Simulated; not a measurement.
# CoSn2: further runs on the relaxed cell, part 3 of 4

Aim: for CoSn2, relax it again with other functionals.

DFT PBE, scalar-relativistic, plane waves, PAW. Steps at another level of theory say so in their titles or inputs.

## 4. Relaxing with PBE+D3(BJ)

File input.yaml:

```yaml
crystal:
  lattice:
    - [-3.1902694327, 3.1902694327, 2.7410806458]
    - [3.1902694327, -3.1902694327, 2.7410806458]
    - [3.1902694327, 3.1902694327, -2.7410806458]
  atoms:
    - { symbol: Co, position: [0.25, 0.25, 0.0] }
    - { symbol: Co, position: [0.75, 0.75, 0.0] }
    - { symbol: Sn, position: [0.6661601449, 0.1661601449, 0.8323202897] }
    - { symbol: Sn, position: [0.1661601449, 0.3338398551, 0.5] }
    - { symbol: Sn, position: [0.3338398551, 0.8338398551, 0.1676797103] }
    - { symbol: Sn, position: [0.8338398551, 0.6661601449, 0.5] }
basis:
  ecutwfc: 420
kpoints:
  mp_grid: { grid: [8, 8, 8] }
hamiltonian:
  xc: pbe
  dispersion: d3bj
scf:
  occupations: { method: gaussian, width: 0.1 }
output:
  forces: true
  stress: true
  eigenvalues: true
relax:
  adjacent_minimum: "off"
  f_tol: 0.005
  max_steps: 50
  cell: { stress_tol: 0.05 }
```

The run is started by

```sh
$ dft run input.yaml --threads 1 --pin off --max-ram 2560MiB --backend cpu --events-out ev --progress --plain --runs-dir out
```

Log:

```text
Warning: RAYON_NUM_THREADS=1 ignored (pool sized by the plan → 1); use --threads N
Engine: dft, x86_64-unknown-linux-gnu
Pseudopotentials: kind: paw
Pseudopotential: Co, paw, valence charge 17, recommended cutoff 420 eV (normal), Co.paw
Pseudopotential: Sn, paw, valence charge 14, recommended cutoff 420 eV (normal), Sn.paw
Functional definition: PBE
  parameter kappa = 0.804
  parameter beta = 0.06672455060314922
  exchange = pbe_x(kappa = kappa, mu = beta*pi^2/3)
  correlation = pbe_c(beta = beta)
Crystal: 6 atoms, lattice volume = 111.593 Å³
Basis set: ecut = 420 eV, 2185 PW (Γ), exchange–correlation on 72×72×72 points (8 copies of the dense FFT grid, shifted against one another)
Bands: 54, of which v1, the nominal top of the filled ones, is band 45 counted from 1 (44 counted from 0)
Symmetry: 16 space group operations
Space group: I4/mcm (ITA 140), of the structure as read, at distance tolerance 4.8e-5 Å
k-points: 59 of 512
Non-local potential: Co, projectors of the file, l = 0: 3, l = 1: 2, l = 2: 3, l = 3: 1
Non-local potential: Sn, projectors of the file, l = 0: 2, l = 1: 2, l = 2: 2, l = 3: 2
PAW form: soft (Blöchl's): semilocal exchange-correlation on the pseudo side does not see the compensation charge
PAW one-centre angular grid: Co, 590 points (default); XC on 64 Gauss nodes
PAW one-centre angular grid: Sn, 590 points (default); XC on 64 Gauss nodes
Initial density: superposition of atomic densities (neutral atoms: chi_scale 0, normalization atom), corrected by the library's trained network
Initial wavefunctions: pseudopotential atomic-orbital guess
Functional: x = pbe(κ = 0.804, μ = 0.2195149727645171), c = pbe(β = 0.06672455060314922)
SCF iter   1: F=—  HF=-34352.071080 eV  |F-HF|=—  |Δ(HF+E_count)|=         —  Δρ=1.19e-2  dr2=1.47e-1  ethr=1.77e-3  ⟨swp⟩=7.3  Hψ=12865  notcnv=0  defer=13
preconditioner: auto → Kerker (q_TF=auto, 2.632 Å⁻¹)  [metal: Δε(μ)=0.013 eV  Ē_g=16.108 eV  σ=0.100 eV  W_gap=0.07  n_scr=34 (ndim 8)  ℏωp=30.2 eV  f_vac=0.000  D(μ)=3.39/eV (n_scr^D=18)]
SCF iter   2: F=—  HF=-34352.064113 eV  |F-HF|=—  |Δ(HF+E_count)|=   6.97e-3  Δρ=4.55e-3  dr2=2.93e-2  ethr=1.63e-4  ⟨swp⟩=1.2  Hψ=3729  notcnv=0  defer=18
SCF iter   3: F=—  HF=-34352.062291 eV  |F-HF|=—  |Δ(HF+E_count)|=   1.82e-3  Δρ=9.71e-4  dr2=2.15e-3  ethr=3.26e-5  ⟨swp⟩=1.1  Hψ=3020  notcnv=0  defer=18
SCF iter   4: F=—  HF=-34352.062207 eV  |F-HF|=—  |Δ(HF+E_count)|=   8.34e-5  Δρ=3.23e-4  dr2=8.99e-5  ethr=2.39e-6  ⟨swp⟩=2.0  Hψ=3388  notcnv=0  defer=18
SCF iter   5: F=—  HF=-34352.062188 eV  |F-HF|=—  |Δ(HF+E_count)|=   1.94e-5  Δρ=1.11e-4  dr2=1.27e-5  ethr=9.99e-8  ⟨swp⟩=2.3  Hψ=5596  notcnv=0  defer=18
SCF iter   6: F=—  HF=-34352.062187 eV  |F-HF|=—  |Δ(HF+E_count)|=   1.34e-6  Δρ=3.37e-5  dr2=1.85e-6  ethr=1.41e-8  ⟨swp⟩=2.1  Hψ=5251  notcnv=0  defer=18
SCF iter   7: F=—  HF=-34352.062186 eV  |F-HF|=—  |Δ(HF+E_count)|=   2.66e-7  Δρ=1.32e-5  dr2=1.46e-7  ethr=2.06e-9  ⟨swp⟩=2.0  Hψ=3933  notcnv=0  defer=18
SCF iter   8: F=-34352.062186 eV  HF=-34352.062186 eV  |F-HF|=1.49e-8  |Δ(HF+E_count)|=   4.85e-9  Δρ=4.72e-6  dr2=2.14e-8  ethr=1.11e-10  ⟨swp⟩=8.5  Hψ=12215  notcnv=0
SCF 1 converged in 8 iterations: F = -34352.062186 eV  dr2 = 2.14e-8
relax step   1: F+E_penalty+E_count = -34352.06218626 eV  Δ(F+E_penalty+E_count) = +0.000e0 eV  max|allowed force component| = 1.431e-3 eV/Å  Δτ_max = 0.0000 Å  P = -3.975 GPa  Ω = 111.593 Å³  (8 SCF iters, dr2 threshold 1.00e-7 eV, accepted)
Crystal: 6 atoms, lattice volume = 101.966 Å³
Basis set: ecut = 420 eV, 2025 PW (Γ), exchange–correlation on 72×72×72 points (8 copies of the dense FFT grid, shifted against one another)
Initial density: handed on by an earlier stage of this run
Initial wavefunctions: those handed on with the density
iter 1 solved again at ethr=3.94e-4 eV; its pass at ethr=3.10e-3 eV (dr2=3.55e-1 eV) is discarded
SCF iter   1: F=—  HF=-34351.982490 eV  |F-HF|=—  |Δ(HF+E_count)|=         —  Δρ=1.51e-2  dr2=3.47e-1  ethr=3.94e-4  ⟨swp⟩=1.4  Hψ=17524  notcnv=0
preconditioner: auto → Kerker (q_TF=auto, 2.672 Å⁻¹)  [metal: Δε(μ)=0.011 eV  Ē_g=16.493 eV  σ=0.100 eV  W_gap=0.06  n_scr=34 (ndim 8)  ℏωp=31.6 eV  f_vac=0.000  D(μ)=3.30/eV (n_scr^D=18)]
SCF iter   2: F=—  HF=-34351.958117 eV  |F-HF|=—  |Δ(HF+E_count)|=   2.44e-2  Δρ=7.92e-3  dr2=1.27e-1  ethr=3.86e-4  ⟨swp⟩=1.4  Hψ=3215  notcnv=0
SCF iter   3: F=—  HF=-34351.939347 eV  |F-HF|=—  |Δ(HF+E_count)|=   1.88e-2  Δρ=1.67e-3  dr2=7.04e-3  ethr=1.42e-4  ⟨swp⟩=1.3  Hψ=3283  notcnv=0
SCF iter   4: F=—  HF=-34351.938896 eV  |F-HF|=—  |Δ(HF+E_count)|=   4.51e-4  Δρ=9.12e-4  dr2=6.61e-4  ethr=7.83e-6  ⟨swp⟩=2.0  Hψ=3969  notcnv=0
SCF iter   5: F=—  HF=-34351.938828 eV  |F-HF|=—  |Δ(HF+E_count)|=   6.81e-5  Δρ=2.30e-4  dr2=7.68e-5  ethr=7.35e-7  ⟨swp⟩=1.7  Hψ=3311  notcnv=0
SCF iter   6: F=—  HF=-34351.938840 eV  |F-HF|=—  |Δ(HF+E_count)|=   1.21e-5  Δρ=6.97e-5  dr2=9.06e-6  ethr=8.53e-8  ⟨swp⟩=2.2  Hψ=5161  notcnv=0
SCF iter   7: F=-34351.938838 eV  HF=-34351.938838 eV  |F-HF|=3.31e-7  |Δ(HF+E_count)|=   1.98e-6  Δρ=1.67e-5  dr2=4.07e-7  ethr=6.67e-10  ⟨swp⟩=5.5  Hψ=14904  notcnv=0
SCF 2 converged in 7 iterations: F = -34351.938838 eV  dr2 = 4.07e-7
relax step   2: F+E_penalty+E_count = -34351.93883771 eV  Δ(F+E_penalty+E_count) = +1.233e-1 eV  max|allowed force component| = 5.332e-1 eV/Å  Δτ_max = 0.0595 Å  P = +6.787 GPa  Ω = 101.966 Å³  energy of the carried Pulay correction = +5.259e-3 eV  (7 SCF iters, dr2 threshold 6.00e-7 eV, rejected (line search))
Crystal: 6 atoms, lattice volume = 107.972 Å³
Basis set: ecut = 420 eV, 2097 PW (Γ), exchange–correlation on 72×72×72 points (8 copies of the dense FFT grid, shifted against one another)
iter 1 solved again at ethr=1.57e-4 eV; its pass at ethr=3.10e-3 eV (dr2=1.42e-1 eV) is discarded
SCF iter   1: F=—  HF=-34352.135768 eV  |F-HF|=—  |Δ(HF+E_count)|=         —  Δρ=9.71e-3  dr2=1.45e-1  ethr=1.57e-4  ⟨swp⟩=1.3  Hψ=15266  notcnv=0
preconditioner: auto → Kerker (q_TF=auto, 2.647 Å⁻¹)  [metal: Δε(μ)=0.021 eV  Ē_g=16.310 eV  σ=0.100 eV  W_gap=0.12  n_scr=34 (ndim 8)  ℏωp=30.7 eV  f_vac=0.000  D(μ)=3.04/eV (n_scr^D=16)]
SCF iter   2: F=—  HF=-34352.125133 eV  |F-HF|=—  |Δ(HF+E_count)|=   1.06e-2  Δρ=5.21e-3  dr2=5.49e-2  ethr=1.57e-4  ⟨swp⟩=1.0  Hψ=3186  notcnv=0
SCF iter   3: F=—  HF=-34352.117291 eV  |F-HF|=—  |Δ(HF+E_count)|=   7.84e-3  Δρ=1.03e-3  dr2=2.88e-3  ethr=6.10e-5  ⟨swp⟩=1.3  Hψ=3263  notcnv=0
SCF iter   4: F=—  HF=-34352.117039 eV  |F-HF|=—  |Δ(HF+E_count)|=   2.52e-4  Δρ=5.15e-4  dr2=2.24e-4  ethr=3.20e-6  ⟨swp⟩=2.0  Hψ=3897  notcnv=0
SCF iter   5: F=—  HF=-34352.117020 eV  |F-HF|=—  |Δ(HF+E_count)|=   1.95e-5  Δρ=1.38e-4  dr2=2.72e-5  ethr=2.49e-7  ⟨swp⟩=1.9  Hψ=3724  notcnv=0
SCF iter   6: F=—  HF=-34352.117018 eV  |F-HF|=—  |Δ(HF+E_count)|=   1.99e-6  Δρ=3.26e-5  dr2=2.32e-6  ethr=3.03e-8  ⟨swp⟩=2.0  Hψ=4982  notcnv=0
SCF iter   7: F=—  HF=-34352.117019 eV  |F-HF|=—  |Δ(HF+E_count)|=   1.55e-6  Δρ=9.67e-6  dr2=1.57e-7  ethr=2.58e-9  ⟨swp⟩=2.6  Hψ=5118  notcnv=0
SCF iter   8: F=—  HF=-34352.117019 eV  |F-HF|=—  |Δ(HF+E_count)|=   6.04e-8  Δρ=5.18e-6  dr2=2.80e-8  ethr=1.75e-10  ⟨swp⟩=2.0  Hψ=5282  notcnv=0
SCF iter   9: F=—  HF=-34352.117019 eV  |F-HF|=—  |Δ(HF+E_count)|=   4.63e-9  Δρ=1.25e-6  dr2=1.71e-9  ethr=3.11e-11  ⟨swp⟩=2.3  Hψ=3999  notcnv=0
SCF iter  10: F=—  HF=-34352.117019 eV  |F-HF|=—  |Δ(HF+E_count)|=  1.38e-10  Δρ=3.72e-7  dr2=1.13e-10  ethr=1.90e-12  ⟨swp⟩=2.4  Hψ=5229  notcnv=0
SCF iter  11: F=-34352.117019 eV  HF=-34352.117019 eV  |F-HF|=1.46e-11  |Δ(HF+E_count)|=  1.46e-11  Δρ=6.08e-8  dr2=3.47e-12  ethr=1.00e-12  ⟨swp⟩=4.6  Hψ=10079  notcnv=0
SCF 3 converged in 11 iterations: F = -34352.117019 eV  dr2 = 3.47e-12
relax step   3: F+E_penalty+E_count = -34352.11701923 eV  Δ(F+E_penalty+E_count) = -5.483e-2 eV  max|allowed force component| = 1.068e-3 eV/Å  Δτ_max = 0.0030 Å  P = -0.593 GPa  Ω = 107.972 Å³  energy of the carried Pulay correction = +1.924e-3 eV  (11 SCF iters, accepted)
Crystal: 6 atoms, lattice volume = 107.359 Å³
Basis set: ecut = 420 eV, 2089 PW (Γ), exchange–correlation on 72×72×72 points (8 copies of the dense FFT grid, shifted against one another)
iter 1 solved again at ethr=2.36e-6 eV; its pass at ethr=3.10e-3 eV (dr2=2.13e-3 eV) is discarded
SCF iter   1: F=—  HF=-34352.118666 eV  |F-HF|=—  |Δ(HF+E_count)|=         —  Δρ=1.12e-3  dr2=2.04e-3  ethr=2.36e-6  ⟨swp⟩=2.0  Hψ=13939  notcnv=0
preconditioner: auto → Kerker (q_TF=auto, 2.649 Å⁻¹)  [metal: Δε(μ)=0.024 eV  Ē_g=16.293 eV  σ=0.100 eV  W_gap=0.13  n_scr=34 (ndim 8)  ℏωp=30.8 eV  f_vac=0.000  D(μ)=3.18/eV (n_scr^D=16)]
SCF iter   2: F=—  HF=-34352.118543 eV  |F-HF|=—  |Δ(HF+E_count)|=   1.23e-4  Δρ=5.84e-4  dr2=7.35e-4  ethr=2.27e-6  ⟨swp⟩=1.0  Hψ=3186  notcnv=0
SCF iter   3: F=—  HF=-34352.118441 eV  |F-HF|=—  |Δ(HF+E_count)|=   1.02e-4  Δρ=1.10e-4  dr2=3.58e-5  ethr=8.17e-7  ⟨swp⟩=1.2  Hψ=3245  notcnv=0
SCF iter   4: F=—  HF=-34352.118445 eV  |F-HF|=—  |Δ(HF+E_count)|=   4.07e-6  Δρ=5.98e-5  dr2=3.22e-6  ethr=3.97e-8  ⟨swp⟩=2.0  Hψ=4046  notcnv=0
iter 5 did not close the SCF: its close was put off for the readings that it lacked (scf_convergence_deferred on its scf_iter line)
SCF iter   5: F=-34352.118445 eV  HF=-34352.118445 eV  |F-HF|=1.92e-7  |Δ(HF+E_count)|=   3.33e-7  Δρ=1.09e-5  dr2=2.68e-7  ethr=3.57e-9  ⟨swp⟩=1.5  Hψ=3249  notcnv=0
SCF iter   6: F=-34352.118445 eV  HF=-34352.118445 eV  |F-HF|=1.41e-8  |Δ(HF+E_count)|=   4.75e-8  Δρ=3.13e-6  dr2=2.14e-8  ethr=2.98e-10  ⟨swp⟩=2.9  Hψ=10455  notcnv=0
SCF 4 converged in 6 iterations: F = -34352.118445 eV  dr2 = 2.14e-8
relax step   4: F+E_penalty+E_count = -34352.11844472 eV  Δ(F+E_penalty+E_count) = -1.425e-3 eV  max|allowed force component| = 1.133e-3 eV/Å  Δτ_max = 0.0007 Å  P = +0.049 GPa  Ω = 107.359 Å³  energy of the carried Pulay correction = +2.256e-3 eV  (6 SCF iters, dr2 threshold 6.00e-7 eV, accepted)
Crystal: 6 atoms, lattice volume = 107.406 Å³
iter 1 solved again at ethr=1.45e-8 eV; its pass at ethr=3.10e-3 eV (dr2=1.30e-5 eV) is discarded
SCF iter   1: F=—  HF=-34352.118425 eV  |F-HF|=—  |Δ(HF+E_count)|=         —  Δρ=9.49e-5  dr2=1.23e-5  ethr=1.45e-8  ⟨swp⟩=2.0  Hψ=13554  notcnv=0
preconditioner: auto → Kerker (q_TF=auto, 2.649 Å⁻¹)  [metal: Δε(μ)=0.008 eV  Ē_g=16.294 eV  σ=0.100 eV  W_gap=0.05  n_scr=34 (ndim 8)  ℏωp=30.8 eV  f_vac=0.000  D(μ)=3.15/eV (n_scr^D=16)]
SCF iter   2: F=—  HF=-34352.118431 eV  |F-HF|=—  |Δ(HF+E_count)|=   6.20e-6  Δρ=4.71e-5  dr2=4.03e-6  ethr=1.37e-8  ⟨swp⟩=1.0  Hψ=3186  notcnv=0
SCF iter   3: F=—  HF=-34352.118428 eV  |F-HF|=—  |Δ(HF+E_count)|=   2.99e-6  Δρ=1.06e-5  dr2=2.65e-7  ethr=4.47e-9  ⟨swp⟩=1.1  Hψ=3190  notcnv=0
SCF iter   4: F=—  HF=-34352.118428 eV  |F-HF|=—  |Δ(HF+E_count)|=   2.09e-8  Δρ=4.77e-6  dr2=1.70e-8  ethr=2.94e-10  ⟨swp⟩=2.0  Hψ=3607  notcnv=0
iter 5 did not close the SCF: its close was put off for the readings that it lacked (scf_convergence_deferred on its scf_iter line)
SCF iter   5: F=-34352.118428 eV  HF=-34352.118428 eV  |F-HF|=1.30e-9  |Δ(HF+E_count)|=   1.95e-9  Δρ=1.32e-6  dr2=2.01e-9  ethr=1.89e-11  ⟨swp⟩=2.1  Hψ=3912  notcnv=0
SCF iter   6: F=-34352.118428 eV  HF=-34352.118428 eV  |F-HF|=1.16e-10  |Δ(HF+E_count)|=  8.73e-11  Δρ=3.03e-7  dr2=1.84e-10  ethr=2.23e-12  ⟨swp⟩=3.0  Hψ=9798  notcnv=0
SCF 5 converged in 6 iterations: F = -34352.118428 eV  dr2 = 1.84e-10
relax step   5: F+E_penalty+E_count = -34352.11842808 eV  Δ(F+E_penalty+E_count) = +1.664e-5 eV  max|allowed force component| = 4.881e-4 eV/Å  Δτ_max = 0.0002 Å  P = -0.002 GPa  Ω = 107.406 Å³  energy of the carried Pulay correction = +2.230e-3 eV  (6 SCF iters, dr2 threshold 9.42e-9 eV, accepted)
Initial wavefunctions: pseudopotential atomic-orbital guess (no wavefunctions were taken with the density)
iter 1 solved again at ethr=4.23e-8 eV; its pass at ethr=3.10e-3 eV (dr2=3.81e-5 eV) is discarded
SCF iter   1: F=—  HF=-34352.116188 eV  |F-HF|=—  |Δ(HF+E_count)|=         —  Δρ=1.26e-4  dr2=2.29e-6  ethr=4.23e-8  ⟨swp⟩=3.5  Hψ=21807  notcnv=0
SCF iter   2: F=—  HF=-34352.116192 eV  |F-HF|=—  |Δ(HF+E_count)|=   4.05e-6  Δρ=6.01e-5  dr2=4.56e-7  ethr=2.54e-9  ⟨swp⟩=2.3  Hψ=5870  notcnv=0
SCF iter   3: F=—  HF=-34352.116192 eV  |F-HF|=—  |Δ(HF+E_count)|=   1.56e-7  Δρ=8.81e-6  dr2=1.94e-8  ethr=5.07e-10  ⟨swp⟩=3.0  Hψ=5584  notcnv=0
SCF iter   4: F=—  HF=-34352.116192 eV  |F-HF|=—  |Δ(HF+E_count)|=   1.98e-9  Δρ=1.07e-6  dr2=6.45e-10  ethr=2.16e-11  ⟨swp⟩=2.8  Hψ=5654  notcnv=0
SCF iter   5: F=—  HF=-34352.116192 eV  |F-HF|=—  |Δ(HF+E_count)|=  1.67e-10  Δρ=3.76e-7  dr2=1.40e-10  ethr=1.00e-12  ⟨swp⟩=2.0  Hψ=5434  notcnv=0
SCF iter   6: F=-34352.116192 eV  HF=-34352.116192 eV  |F-HF|=7.28e-12  |Δ(HF+E_count)|=  5.09e-11  Δρ=8.93e-8  dr2=6.02e-12  ethr=1.00e-12  ⟨swp⟩=5.1  Hψ=11366  notcnv=0
SCF 6 converged in 6 iterations: F = -34352.116192 eV  dr2 = 6.02e-12
relax step   6: F+E_penalty+E_count = -34352.11619197 eV  Δ(F+E_penalty+E_count) = +2.236e-3 eV  max|allowed force component| = 4.947e-4 eV/Å  Δτ_max = 0.0000 Å  P = +0.000 GPa  Ω = 107.406 Å³  stress off target by 5.10e-3 GPa  SCF on the basis re-selected at this cell (its energy is not comparable with the rows above)  (6 SCF iters)
basis re-selected at this cell: Δ(F+E_penalty+E_count) = +2.236e-3 eV, ΔP = +0.002 GPa vs the last step (what re-selecting the basis moved, of the pressure what is left beyond the Pulay correction that the steps carried, after the strain that the cell walked since its last selection, with what the two solves' SCF thresholds leave and, on support functions, any second-order correction that the steps lacked; it is no measure of the basis error at this ecutwfc). This SCF's stress stands 5.10e-3 GPa from its target on what of the cell is left free (relax.cell.stress_tol is 5.00e-2 GPa) and its largest allowed force component is 4.95e-4 eV/Å (relax.f_tol is 5.00e-3 eV/Å): within both
SCF converged after 6 iterations
Free energy (F): -34352.116192 eV
Harris-Foulkes:  -34352.116192 eV  (|F-HF|=7.28e-12)
Internal energy: -34352.100436 eV  (E = F + TS)
E sigma→0 (E₀):  -34352.108314 eV
Entropy (-TS):   -0.015756 eV (-2.626 meV/atom)
Fermi energy:    15.404001 eV
--- Per-component energies (eV) ---
  E_band       = -662.204511
  E_kinetic    = 1666.017440
  E_local      = -9792.914888  (includes V_loc(G=0)·N_el)
  E_nonlocal   = 792.769307
  E_hartree    = 4947.632196
  E_xc         = -1849.678331
  E_vxc        = -797.540360  (∫ρ·V_xc dr)
  E_paw        = -19591.949110  (= ΣΔE_a)
  E_vpaw       = -2425.800795  (= ΣTr[D̂ρ^β])
  E_aug_tail   = 0.000157  (compensation charges beyond the density's cutoff)
  E_ewald      = -10521.213229
  E_disp       = -2.763978  (pairwise vdW)
  E_smearing   = -0.015756  (= −TS)
  E_closure    = 0.000000  (closes the sum)
  Σ components = -34352.116192   (vs F -34352.116192, Δ=0.00e0)
--- Forces (eV/Å), atoms counted from 1 ---
  atom   1  Co    -0.00000000    -0.00000000     0.00000000
  atom   2  Co    -0.00000000    -0.00000000    -0.00000000
  atom   3  Sn    -0.00049473    -0.00049473     0.00000000
  atom   4  Sn     0.00049473    -0.00049473    -0.00000000
  atom   5  Sn     0.00049473     0.00049473    -0.00000000
  atom   6  Sn    -0.00049473     0.00049473     0.00000000
  max |Σ_I F_I| component: 2.26e-17 eV/Å
--- Stress (GPa, compression-positive) ---
       -0.002169       0.000000       0.000000
        0.000000      -0.002169      -0.000000
        0.000000      -0.000000       0.005095
  P = ⅓ Tr σ = 0.0003 GPa (0.003 kbar)
--- Band table (eV; the first three rows and the last of 59) ---
  k-point 0: bands = ["-79.0534", "-79.0470", "-42.4178", "-42.3764", "-42.3764", "-42.3695", "-42.3695", "-42.3444", "-6.2224", "-6.1915", "-6.1730", "-6.1670", "-6.1666", "-6.1666", "-6.1363", "-6.1363", "-6.1349", "-6.0841", "-6.0638", "-6.0131", "-6.0131", "-6.0058", "-5.9913", "-5.9913", "-5.9882", "-5.9336", "-5.9336", "-5.9292", "3.1488", "9.1056", "10.1785", "10.1785", "11.7802", "11.7802", "12.1068", "12.4427", "12.8790", "12.8790", "12.9403", "13.1411", "13.4690", "14.0528", "14.2840", "14.3472", "14.8244", "14.8244", "15.8336", "15.8991", "15.8991", "16.0481", "18.1161", "20.3475", "20.3475", "20.8002"]
  k-point 1: bands = ["-79.0534", "-79.0470", "-42.4178", "-42.3764", "-42.3764", "-42.3695", "-42.3695", "-42.3444", "-6.2312", "-6.1970", "-6.1882", "-6.1856", "-6.1619", "-6.1582", "-6.1367", "-6.1160", "-6.1122", "-6.0799", "-6.0647", "-6.0308", "-6.0187", "-5.9925", "-5.9922", "-5.9916", "-5.9805", "-5.9503", "-5.9353", "-5.9162", "3.2740", "8.6660", "9.8193", "10.1737", "11.4401", "11.8422", "12.3192", "12.5112", "12.5458", "13.0084", "13.0386", "13.4346", "13.4676", "14.2961", "14.3176", "14.7676", "14.8071", "14.8584", "15.8672", "16.1312", "16.2190", "16.3455", "18.2539", "19.0691", "19.2711", "22.1531"]
  k-point 2: bands = ["-79.0534", "-79.0470", "-42.4179", "-42.3765", "-42.3764", "-42.3695", "-42.3695", "-42.3444", "-6.2530", "-6.2145", "-6.2010", "-6.1692", "-6.1594", "-6.1546", "-6.1376", "-6.1132", "-6.0914", "-6.0601", "-6.0557", "-6.0495", "-6.0296", "-5.9944", "-5.9925", "-5.9807", "-5.9672", "-5.9650", "-5.9348", "-5.9109", "3.6480", "7.5398", "9.3842", "10.1554", "11.5305", "11.8161", "11.9782", "12.0187", "12.8546", "13.2583", "13.3863", "13.4683", "13.7732", "14.2968", "14.3619", "14.7674", "14.8216", "15.5339", "16.1361", "16.8345", "17.0990", "17.1915", "18.0720", "18.6130", "18.7561", "22.4662"]
  k-point 58: bands = ["-79.0533", "-79.0470", "-42.4180", "-42.3766", "-42.3766", "-42.3695", "-42.3695", "-42.3444", "-6.2593", "-6.2505", "-6.2410", "-6.1906", "-6.1269", "-6.1269", "-6.1147", "-6.1147", "-6.0817", "-6.0817", "-6.0722", "-6.0385", "-6.0116", "-5.9666", "-5.9631", "-5.9607", "-5.9607", "-5.9526", "-5.9522", "-5.9522", "6.7170", "6.7170", "6.9587", "8.0660", "8.9065", "9.3724", "12.4979", "12.4979", "13.1773", "13.4997", "13.7908", "14.3002", "14.5297", "14.7223", "14.7223", "15.6781", "15.6898", "17.0031", "18.0841", "18.0841", "18.0859", "18.3609", "18.3609", "20.8207", "21.5895", "21.5895"]
--- Relaxed structure (5 steps of the walk, 4 accepted, 1 SCFs on fresh bases) ---
  F+E_penalty+E_count = -34352.11619197 eV   max|allowed force component| = 4.947e-4 eV/Å   (the final SCF, on the basis selected at the relaxed cell)
  cell:  # Å, volume = 107.4065 Å³
    - [-3.1512833413838557, 3.1512833413838557, 2.703931249921766]
    - [3.1512833413838557, -3.1512833413838557, 2.703931249921766]
    - [3.1512833413838557, 3.1512833413838557, -2.703931249921766]
  atoms:
    - { symbol: Co, position: [0.25, 0.25, -1.1328219505772995e-20] }
    - { symbol: Co, position: [0.75, 0.75, -1.1328219505773008e-20] }
    - { symbol: Sn, position: [0.6657726320152302, 0.16577263201523018, 0.8315452640304604] }
    - { symbol: Sn, position: [0.16577263201523018, 0.3342273679847697, 0.4999999999999999] }
    - { symbol: Sn, position: [0.3342273679847698, 0.8342273679847697, 0.16845473596953953] }
    - { symbol: Sn, position: [0.8342273679847696, 0.6657726320152302, 0.4999999999999999] }
```

Run time: 62 s. Hardware: 1 thread of Intel Xeon 6975P-C (Granite Rapids), shared host; peak memory 0.59 GiB.

The steps of the relaxation:

```
step  energy from step 1 (eV/cell)  largest force component (eV/Å)  pressure (GPa)  volume (Å³)
   1                        0.0000                          0.0014           -3.97       111.59
   2                        0.1233                          0.5332            6.79       101.97
   3                       -0.0548                          0.0011           -0.59       107.97
   4                       -0.0563                          0.0011            0.05       107.36
   5                       -0.0562                          0.0005            0.00       107.41
   6                       -0.0540                          0.0005            0.00       107.41
```

Step 1 is the start. Step 6 repeats the geometry before it on a plane-wave basis chosen anew for that cell, so its energy need not be comparable with the rows above. Step 2 was tried and not accepted.

Lengths and angles in the start's conventional setting:

|  | before | after | change |
| --- | --- | --- | --- |
| a (Å) | 6.381 | 6.303 | -1.2 % |
| b (Å) | 6.381 | 6.303 | -1.2 % |
| c (Å) | 5.482 | 5.408 | -1.4 % |
| volume (Å³/atom) | 18.60 | 17.90 | -3.8 % |
| shortest distance (Å) | 2.741 | 2.704 | -1.4 % |
| space group (0.01 Å) | I4/mcm | I4/mcm | same |

Forces and stress were held to the start's 16 operations: a distortion of lower symmetry was not tested.

(Continued in part 4 of 4.)
